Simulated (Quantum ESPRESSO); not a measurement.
## NaSe under changes of volume

One of the cells (26.818 Å³/atom); the others are scaled copies at fixed shape and fractional positions:

```
Se Na
1.0
     0.00000    2.99326    2.99326
     2.99326    0.00000    2.99326
     2.99326    2.99326    0.00000
Se Na
1 1
Direct
  0.50000 0.50000 0.50000
  0.00000 0.00000 0.00000
```

The cell comes from a database or a generator and needn't be the stable form of this composition.

| Item | Value |
| --- | --- |
| Program | Quantum ESPRESSO 7.5 |
| Functional | PBE |
| Potentials or basis | SSSP 1.3 efficiency PBE |
| Cutoff | 748 eV |
| Density cutoff | 5987 eV |
| k mesh | 8 × 8 × 8 |
| Occupations | fermi-dirac, width 0.05 eV |
| Spin | no spin polarisation |

```tsv
volume (Å³/atom)	energy over the lowest point (meV/atom)	pressure (GPa)
25.209	2.73	1.0
25.746	0.50	0.5
26.282	0.00	0.0
26.818	1.02	-0.4
27.355	3.41	-0.8
27.891	7.01	-1.2
28.428	?	?
```

**Question.** What does the run at 28.428 Å³/atom give?

**Answer.** Energy over the lowest point 11.70 meV/atom; pressure -1.5 GPa.

Worked out: A Birch-Murnaghan fit of order 3 (a polynomial in V^(-2/3)) to the other rows has its minimum at 26.18 Å³/atom with B0 = V·E''(V) = 23 GPa and B' = 4.7. It gives 11.70 meV/atom at 28.428 Å³/atom, against the run's 11.70, and -dE/dV = -1.5 GPa, against -1.5.

Energies are extrapolated to zero smearing.

Time and hardware: 7 timed runs behind this (PBE single point; inputs of 2 atoms) needed 17 to 22 s of wall time each (median 18 s), on one thread of AMD EPYC 7R13 (Zen 3). Launch command: `OMP_NUM_THREADS=1 pw.x -in pw.in > pw.out`. The hosts were shared with other jobs, which can slow a run.
